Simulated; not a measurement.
# WO2 (triplet): PBE, r2SCAN, PBE0, B3LYP, wB97M-V, B2PLYP over vertical spin and charge gaps, def2-SVP, part 2 of 3

Earlier steps stand in the parts before.

### Step 13. PBE0, charge 0, singlet

File in.yaml:

```yaml
crystal:
  periodic: [false, false, false]
  atoms:
    - {symbol: W, position_ang: [0.000000, -0.139384, 0.000000]}
    - {symbol: O, position_ang: [0.000000, 0.800789, -1.419934]}
    - {symbol: O, position_ang: [0.000000, 0.800789, 1.419934]}
basis:
  gaussian: {orbitals: def2-SVP}
magnetization: {spin_polarized: true, initial_magnetization: 0}
hamiltonian: {xc: {name: PBE0}}
output: {orbitals: {seedname: orbitals}}
```

Launch:

```console
$ dft run in.yaml --threads 1 --pin off --events-out ev --progress --plain --max-ram 4096MiB --backend cpu
```

The log of the run (excerpt; [...] marks lines left out):

```text
Functional definition: PBE0
  name "PBE0"
  cite "Adamo & Barone, J. Chem. Phys. 110, 6158 (1999) doi:10.1063/1.478522"
  cite "Perdew, Burke & Ernzerhof, Phys. Rev. Lett. 77, 3865 (1996) doi:10.1103/PhysRevLett.77.3865"
  parent pbe
[...]
569 factors; integrals over basis functions are off by at most 7.4e-4 eV
[...]
mean field -5911.60842234 eV, -217.2476024888 hartree, gradient 1.7e-5 eV, S^2 0.583931; 8 other end points of the search recorded, 0 dependent functions left out
reference -5911.60845612 eV, -217.2476037303 hartree; 15, 15 occupied and 45, 45 virtual orbitals, 569 factors
Total energy: -5911.60845612 eV, -217.2476037303 hartree
```

It took 7 s on 1 thread of AMD EPYC 7R13, shared host.

From the report: ⟨S²⟩ of the determinant 0.584 (pure singlet: 0.00). The determinant is far from a pure spin state, so its energy mixes those of several spin states (harmless only where they are near-degenerate, as at dissociation).

From charge 0, triplet: -2.5 kcal/mol.

### Step 14. PBE0, charge 0, quintet

Edit in.yaml of step 13 so:

```diff
@@ -8,3 +8,3 @@
   gaussian: {orbitals: def2-SVP}
-magnetization: {spin_polarized: true, initial_magnetization: 0}
+magnetization: {spin_polarized: true, initial_magnetization: 4}
 hamiltonian: {xc: {name: PBE0}}
```

The command is unchanged.

The log of the run (excerpt; [...] marks lines left out):

```text
Functional definition: PBE0
  name "PBE0"
  cite "Adamo & Barone, J. Chem. Phys. 110, 6158 (1999) doi:10.1063/1.478522"
  cite "Perdew, Burke & Ernzerhof, Phys. Rev. Lett. 77, 3865 (1996) doi:10.1103/PhysRevLett.77.3865"
  parent pbe
[...]
569 factors; integrals over basis functions are off by at most 7.4e-4 eV
[...]
mean field -5908.12374285 eV, -217.1195428795 hartree, gradient 1.9e-5 eV, S^2 6.015837; 3 other end points of the search recorded, 0 dependent functions left out
reference -5908.12377624 eV, -217.1195441069 hartree; 17, 13 occupied and 43, 47 virtual orbitals, 569 factors
Total energy: -5908.12377624 eV, -217.1195441069 hartree
```

Run time: 3.1 s. Hardware: 1 thread of AMD EPYC 7R13, shared host.

From the report: ⟨S²⟩ of the determinant 6.016 (pure quintet: 6.00).

From charge 0, triplet: +77.9 kcal/mol.

### Step 15. PBE0, charge 1, doublet

Edit in.yaml of step 14 so:

```diff
@@ -8,3 +8,4 @@
   gaussian: {orbitals: def2-SVP}
-magnetization: {spin_polarized: true, initial_magnetization: 4}
+total_charge: 1
+magnetization: {spin_polarized: true, initial_magnetization: 1}
 hamiltonian: {xc: {name: PBE0}}
```

Launched as before.

The log of the run (excerpt; [...] marks lines left out):

```text
Functional definition: PBE0
  name "PBE0"
  cite "Adamo & Barone, J. Chem. Phys. 110, 6158 (1999) doi:10.1063/1.478522"
  cite "Perdew, Burke & Ernzerhof, Phys. Rev. Lett. 77, 3865 (1996) doi:10.1103/PhysRevLett.77.3865"
  parent pbe
[...]
569 factors; integrals over basis functions are off by at most 7.4e-4 eV
[...]
mean field -5902.94657669 eV, -216.9292855324 hartree, gradient 1.4e-5 eV, S^2 0.782231; 1 other end points of the search recorded, 0 dependent functions left out
reference -5902.94661727 eV, -216.9292870239 hartree; 15, 14 occupied and 45, 46 virtual orbitals, 569 factors
Total energy: -5902.94661727 eV, -216.9292870239 hartree
```

Run time: 2.4 s. Hardware: 1 thread of AMD EPYC 7R13, shared host.

From the report: ⟨S²⟩ of the determinant 0.782 (pure doublet: 0.75).

From charge 0, triplet: +197.2 kcal/mol.

### Step 16. PBE0, charge 1, quartet

Edit in.yaml of step 15 so:

```diff
@@ -9,3 +9,3 @@
 total_charge: 1
-magnetization: {spin_polarized: true, initial_magnetization: 1}
+magnetization: {spin_polarized: true, initial_magnetization: 3}
 hamiltonian: {xc: {name: PBE0}}
```

Launched as before.

The log of the run (excerpt; [...] marks lines left out):

```text
Functional definition: PBE0
  name "PBE0"
  cite "Adamo & Barone, J. Chem. Phys. 110, 6158 (1999) doi:10.1063/1.478522"
  cite "Perdew, Burke & Ernzerhof, Phys. Rev. Lett. 77, 3865 (1996) doi:10.1103/PhysRevLett.77.3865"
  parent pbe
[...]
569 factors; integrals over basis functions are off by at most 7.4e-4 eV
[...]
mean field -5900.43540440 eV, -216.8370016529 hartree, gradient 2.0e-5 eV, S^2 3.785184; 3 other end points of the search recorded, 0 dependent functions left out
reference -5900.43544325 eV, -216.8370030805 hartree; 16, 13 occupied and 44, 47 virtual orbitals, 569 factors
Total energy: -5900.43544325 eV, -216.8370030805 hartree
```

It took 3.1 s on 1 thread of AMD EPYC 7R13, shared host.

From the report: ⟨S²⟩ of the determinant 3.785 (pure quartet: 3.75).

From charge 0, triplet: +255.2 kcal/mol.

### Step 17. B3LYP, charge 0, triplet

Edit in.yaml of step 16 so:

```diff
@@ -8,5 +8,3 @@
   gaussian: {orbitals: def2-SVP}
-total_charge: 1
-magnetization: {spin_polarized: true, initial_magnetization: 3}
-hamiltonian: {xc: {name: PBE0}}
-output: {orbitals: {seedname: orbitals}}
+magnetization: {spin_polarized: true, initial_magnetization: 2}
+hamiltonian: {xc: {name: B3LYP}}
```

Launched as before.

The log of the run (excerpt; [...] marks lines left out):

```text
Functional definition: B3LYP
  name "B3LYP"
  cite "Stephens, Devlin, Chabalowski & Frisch, J. Phys. Chem. 98, 11623 (1994) doi:10.1021/j100096a001"
  cite "Becke, Phys. Rev. A 38, 3098 (1988) doi:10.1103/PhysRevA.38.3098"
  cite "Lee, Yang & Parr, Phys. Rev. B 37, 785 (1988) doi:10.1103/PhysRevB.37.785"
  cite "Vosko, Wilk & Nusair, Can. J. Phys. 58, 1200 (1980) doi:10.1139/p80-159"
[...]
569 factors; integrals over basis functions are off by at most 7.4e-4 eV
[...]
mean field -5916.79095083 eV, -217.4380568981 hartree, gradient 2.4e-6 eV, S^2 2.007026; 1 other end points of the search recorded, 0 dependent functions left out
reference -5916.79115820 eV, -217.4380645186 hartree; 16, 14 occupied and 44, 46 virtual orbitals, 569 factors
Total energy: -5916.79115820 eV, -217.4380645186 hartree
```

Run time: 2.7 s. Hardware: 1 thread of AMD EPYC 7R13, shared host.

From the report: ⟨S²⟩ of the determinant 2.007 (pure triplet: 2.00).

### Step 18. B3LYP, charge 0, singlet

Edit in.yaml of step 17 so:

```diff
@@ -8,3 +8,3 @@
   gaussian: {orbitals: def2-SVP}
-magnetization: {spin_polarized: true, initial_magnetization: 2}
+magnetization: {spin_polarized: true, initial_magnetization: 0}
 hamiltonian: {xc: {name: B3LYP}}
```

The command is unchanged.

The log of the run (excerpt; [...] marks lines left out):

```text
Functional definition: B3LYP
  name "B3LYP"
  cite "Stephens, Devlin, Chabalowski & Frisch, J. Phys. Chem. 98, 11623 (1994) doi:10.1021/j100096a001"
  cite "Becke, Phys. Rev. A 38, 3098 (1988) doi:10.1103/PhysRevA.38.3098"
  cite "Lee, Yang & Parr, Phys. Rev. B 37, 785 (1988) doi:10.1103/PhysRevB.37.785"
  cite "Vosko, Wilk & Nusair, Can. J. Phys. 58, 1200 (1980) doi:10.1139/p80-159"
[...]
569 factors; integrals over basis functions are off by at most 7.4e-4 eV
[...]
mean field -5917.04915806 eV, -217.4475458386 hartree, gradient 1.4e-5 eV, S^2 0.400925; 5 other end points of the search recorded, 0 dependent functions left out
reference -5917.04936930 eV, -217.4475536016 hartree; 15, 15 occupied and 45, 45 virtual orbitals, 569 factors
Total energy: -5917.04936930 eV, -217.4475536016 hartree
```

Wall time 6.5 s (1 thread of AMD EPYC 7R13, shared host).

From the report: ⟨S²⟩ of the determinant 0.401 (pure singlet: 0.00).

From charge 0, triplet: -6.0 kcal/mol.

### Step 19. B3LYP, charge 0, quintet

Edit in.yaml of step 18 so:

```diff
@@ -8,3 +8,3 @@
   gaussian: {orbitals: def2-SVP}
-magnetization: {spin_polarized: true, initial_magnetization: 0}
+magnetization: {spin_polarized: true, initial_magnetization: 4}
 hamiltonian: {xc: {name: B3LYP}}
```

Same command.

The log of the run (excerpt; [...] marks lines left out):

```text
Functional definition: B3LYP
  name "B3LYP"
  cite "Stephens, Devlin, Chabalowski & Frisch, J. Phys. Chem. 98, 11623 (1994) doi:10.1021/j100096a001"
  cite "Becke, Phys. Rev. A 38, 3098 (1988) doi:10.1103/PhysRevA.38.3098"
  cite "Lee, Yang & Parr, Phys. Rev. B 37, 785 (1988) doi:10.1103/PhysRevB.37.785"
  cite "Vosko, Wilk & Nusair, Can. J. Phys. 58, 1200 (1980) doi:10.1139/p80-159"
[...]
569 factors; integrals over basis functions are off by at most 7.4e-4 eV
[...]
mean field -5913.33351721 eV, -217.3109985560 hartree, gradient 4.0e-5 eV, S^2 6.012863; 3 other end points of the search recorded, 0 dependent functions left out
reference -5913.33372193 eV, -217.3110060795 hartree; 17, 13 occupied and 43, 47 virtual orbitals, 569 factors
Total energy: -5913.33372193 eV, -217.3110060795 hartree
```

It took 3 s on 1 thread of AMD EPYC 7R13, shared host.

From the report: ⟨S²⟩ of the determinant 6.013 (pure quintet: 6.00).

From charge 0, triplet: +79.7 kcal/mol.

### Step 20. B3LYP, charge 1, doublet

Edit in.yaml of step 19 so:

```diff
@@ -8,3 +8,4 @@
   gaussian: {orbitals: def2-SVP}
-magnetization: {spin_polarized: true, initial_magnetization: 4}
+total_charge: 1
+magnetization: {spin_polarized: true, initial_magnetization: 1}
 hamiltonian: {xc: {name: B3LYP}}
```

Same command.

The log of the run (excerpt; [...] marks lines left out):

```text
Functional definition: B3LYP
  name "B3LYP"
  cite "Stephens, Devlin, Chabalowski & Frisch, J. Phys. Chem. 98, 11623 (1994) doi:10.1021/j100096a001"
  cite "Becke, Phys. Rev. A 38, 3098 (1988) doi:10.1103/PhysRevA.38.3098"
  cite "Lee, Yang & Parr, Phys. Rev. B 37, 785 (1988) doi:10.1103/PhysRevB.37.785"
  cite "Vosko, Wilk & Nusair, Can. J. Phys. 58, 1200 (1980) doi:10.1139/p80-159"
[...]
569 factors; integrals over basis functions are off by at most 7.4e-4 eV
[...]
mean field -5908.27566108 eV, -217.1251257718 hartree, gradient 5.1e-5 eV, S^2 0.766332; 1 other end points of the search recorded, 0 dependent functions left out
reference -5908.27588886 eV, -217.1251341425 hartree; 15, 14 occupied and 45, 46 virtual orbitals, 569 factors
Total energy: -5908.27588886 eV, -217.1251341425 hartree
```

Wall time 2.3 s (1 thread of AMD EPYC 7R13, shared host).

From the report: ⟨S²⟩ of the determinant 0.766 (pure doublet: 0.75).

From charge 0, triplet: +196.4 kcal/mol.

### Step 21. B3LYP, charge 1, quartet

Edit in.yaml of step 20 so:

```diff
@@ -9,3 +9,3 @@
 total_charge: 1
-magnetization: {spin_polarized: true, initial_magnetization: 1}
+magnetization: {spin_polarized: true, initial_magnetization: 3}
 hamiltonian: {xc: {name: B3LYP}}
```

The command is unchanged.

The log of the run (excerpt; [...] marks lines left out):

```text
Functional definition: B3LYP
  name "B3LYP"
  cite "Stephens, Devlin, Chabalowski & Frisch, J. Phys. Chem. 98, 11623 (1994) doi:10.1021/j100096a001"
  cite "Becke, Phys. Rev. A 38, 3098 (1988) doi:10.1103/PhysRevA.38.3098"
  cite "Lee, Yang & Parr, Phys. Rev. B 37, 785 (1988) doi:10.1103/PhysRevB.37.785"
  cite "Vosko, Wilk & Nusair, Can. J. Phys. 58, 1200 (1980) doi:10.1139/p80-159"
[...]
569 factors; integrals over basis functions are off by at most 7.4e-4 eV
[...]
mean field -5905.69285055 eV, -217.0302092354 hartree, gradient 3.4e-5 eV, S^2 3.777589; 4 other end points of the search recorded, 0 dependent functions left out
reference -5905.69307188 eV, -217.0302173692 hartree; 16, 13 occupied and 44, 47 virtual orbitals, 569 factors
Total energy: -5905.69307188 eV, -217.0302173692 hartree
```

It took 2.8 s on 1 thread of AMD EPYC 7R13, shared host.

From the report: ⟨S²⟩ of the determinant 3.778 (pure quartet: 3.75).

From charge 0, triplet: +255.9 kcal/mol.

### Step 22. wB97M-V, charge 0, triplet

Edit in.yaml of step 21 so:

```diff
@@ -8,4 +8,4 @@
   gaussian: {orbitals: def2-SVP}
-total_charge: 1
-magnetization: {spin_polarized: true, initial_magnetization: 3}
-hamiltonian: {xc: {name: B3LYP}}
+magnetization: {spin_polarized: true, initial_magnetization: 2}
+hamiltonian: {xc: {name: wB97M-V}}
+output: {forces: true, orbitals: {seedname: orbitals}}
```

Same command.

The log of the run:

```text
Functional definition: wB97M-V
  name "wB97M-V"
  cite "Mardirossian & Head-Gordon, J. Chem. Phys. 144, 214110 (2016) doi:10.1063/1.4952647"
  cite "Becke, J. Chem. Phys. 107, 8554 (1997) doi:10.1063/1.475007"
  cite "Vydrov & Van Voorhis, J. Chem. Phys. 133, 244103 (2010) doi:10.1063/1.3521275"
  # Of w^i u^j: cxij and so on, Table III.
  parameter omega = 0.3/bohr
  parameter cx = 0.15
  parameter cx01 = 1.007
  parameter cx10 = 0.259
  parameter css00 = 0.443
  parameter css04 = -1.437
  parameter css10 = -4.535
  parameter css20 = -3.390
  parameter css43 = 4.278
  parameter cos00 = 1.000
  parameter cos10 = 1.358
  parameter cos20 = 2.924
  parameter cos21 = -8.812
  parameter cos60 = -1.390
  parameter cos61 = 9.142
  parameter b = 6.0
  parameter c = 0.01
  gx(w, u) = 1 - cx + cx01*u + cx10*w
  gss(w, u) = css00 + css04*u^4 + css10*w + css20*w^2 + css43*w^4*u^3
  gos(w, u) = cos00 + cos10*w + (cos20 + cos21*u)*w^2 + (cos60 + cos61*u)*w^6
  exchange = spin_sum(e_x_unif_sr(omega)*gx(b97_w, b97_u_x)) + cx*exact_x_sr(omega) + exact_x_lr(omega)
  correlation = spin_sum(e_c_pw_mod_same_spin*gss(b97_w, b97_u_same))
      + integral(e_c_pw_mod_opposite_spin*gos(b97_w_opposite, b97_u_opposite)) + vv10(b, c)
569 factors; integrals over basis functions are off by at most 7.4e-4 eV
119 factors; integrals over basis functions are off by at most 8.0e-4 eV
mean field evaluation 1: about -5898.9798 eV, gradient 5.7e1 eV
mean field evaluation 2: about -5792.3399 eV, gradient 1.7e2 eV
mean field evaluation 4: about -5912.1422 eV, gradient 2.0e0 eV
mean field evaluation 8: about -5912.2591 eV, gradient 2.4e-1 eV
mean field evaluation 16: about -5912.2619 eV, gradient 2.0e-3 eV
mean field evaluation 32: about -5912.2619 eV, gradient 2.4e-5 eV
mean field -5912.26185657 eV, -217.2716157540 hartree, gradient 2.4e-5 eV, S^2 2.007485; 1 other end points of the search recorded, 0 dependent functions left out
the calculation of the forces begins
reference -5912.26190376 eV, -217.2716174880 hartree; 16, 14 occupied and 44, 46 virtual orbitals, 569 factors
Total energy: -5912.26190376 eV, -217.2716174880 hartree
Atom 0 at     0.000000    -0.139384     0.000000 Å, force    -0.000000    -0.025471     0.000000 eV/Å
Atom 1 at     0.000000     0.800789    -1.419934 Å, force     0.000000     0.012736    -0.142801 eV/Å
Atom 2 at     0.000000     0.800789     1.419934 Å, force     0.000000     0.012736     0.142801 eV/Å
Dipole moment:     0.000000    -0.964679    -0.000000 e Å
```

It took 14 s on 1 thread of AMD EPYC 7R13, shared host; peak memory 0.3 GiB.

From the report: ⟨S²⟩ of the determinant 2.007 (pure triplet: 2.00).

### Step 23. wB97M-V, charge 0, singlet

Edit in.yaml of step 22 so:

```diff
@@ -8,4 +8,4 @@
   gaussian: {orbitals: def2-SVP}
-magnetization: {spin_polarized: true, initial_magnetization: 2}
+magnetization: {spin_polarized: true, initial_magnetization: 0}
 hamiltonian: {xc: {name: wB97M-V}}
-output: {forces: true, orbitals: {seedname: orbitals}}
+output: {orbitals: {seedname: orbitals}}
```

The command is unchanged.

The log of the run (excerpt; [...] marks lines left out):

```text
Functional definition: wB97M-V
  name "wB97M-V"
  cite "Mardirossian & Head-Gordon, J. Chem. Phys. 144, 214110 (2016) doi:10.1063/1.4952647"
  cite "Becke, J. Chem. Phys. 107, 8554 (1997) doi:10.1063/1.475007"
  cite "Vydrov & Van Voorhis, J. Chem. Phys. 133, 244103 (2010) doi:10.1063/1.3521275"
  # Of w^i u^j: cxij and so on, Table III.
[...]
  gx(w, u) = 1 - cx + cx01*u + cx10*w
[...]
569 factors; integrals over basis functions are off by at most 7.4e-4 eV
119 factors; integrals over basis functions are off by at most 8.0e-4 eV
[...]
mean field -5912.46462104 eV, -217.2790672107 hartree, gradient 2.5e-5 eV, S^2 0.427839; 5 other end points of the search recorded, 0 dependent functions left out
reference -5912.46467100 eV, -217.2790690466 hartree; 15, 15 occupied and 45, 45 virtual orbitals, 569 factors
Total energy: -5912.46467100 eV, -217.2790690466 hartree
```

Run time: 26 s. Hardware: 1 thread of AMD EPYC 7R13, shared host; peak memory 0.3 GiB.

From the report: ⟨S²⟩ of the determinant 0.428 (pure singlet: 0.00).

From charge 0, triplet: -4.7 kcal/mol.

(Continued in part 3 of 3.)
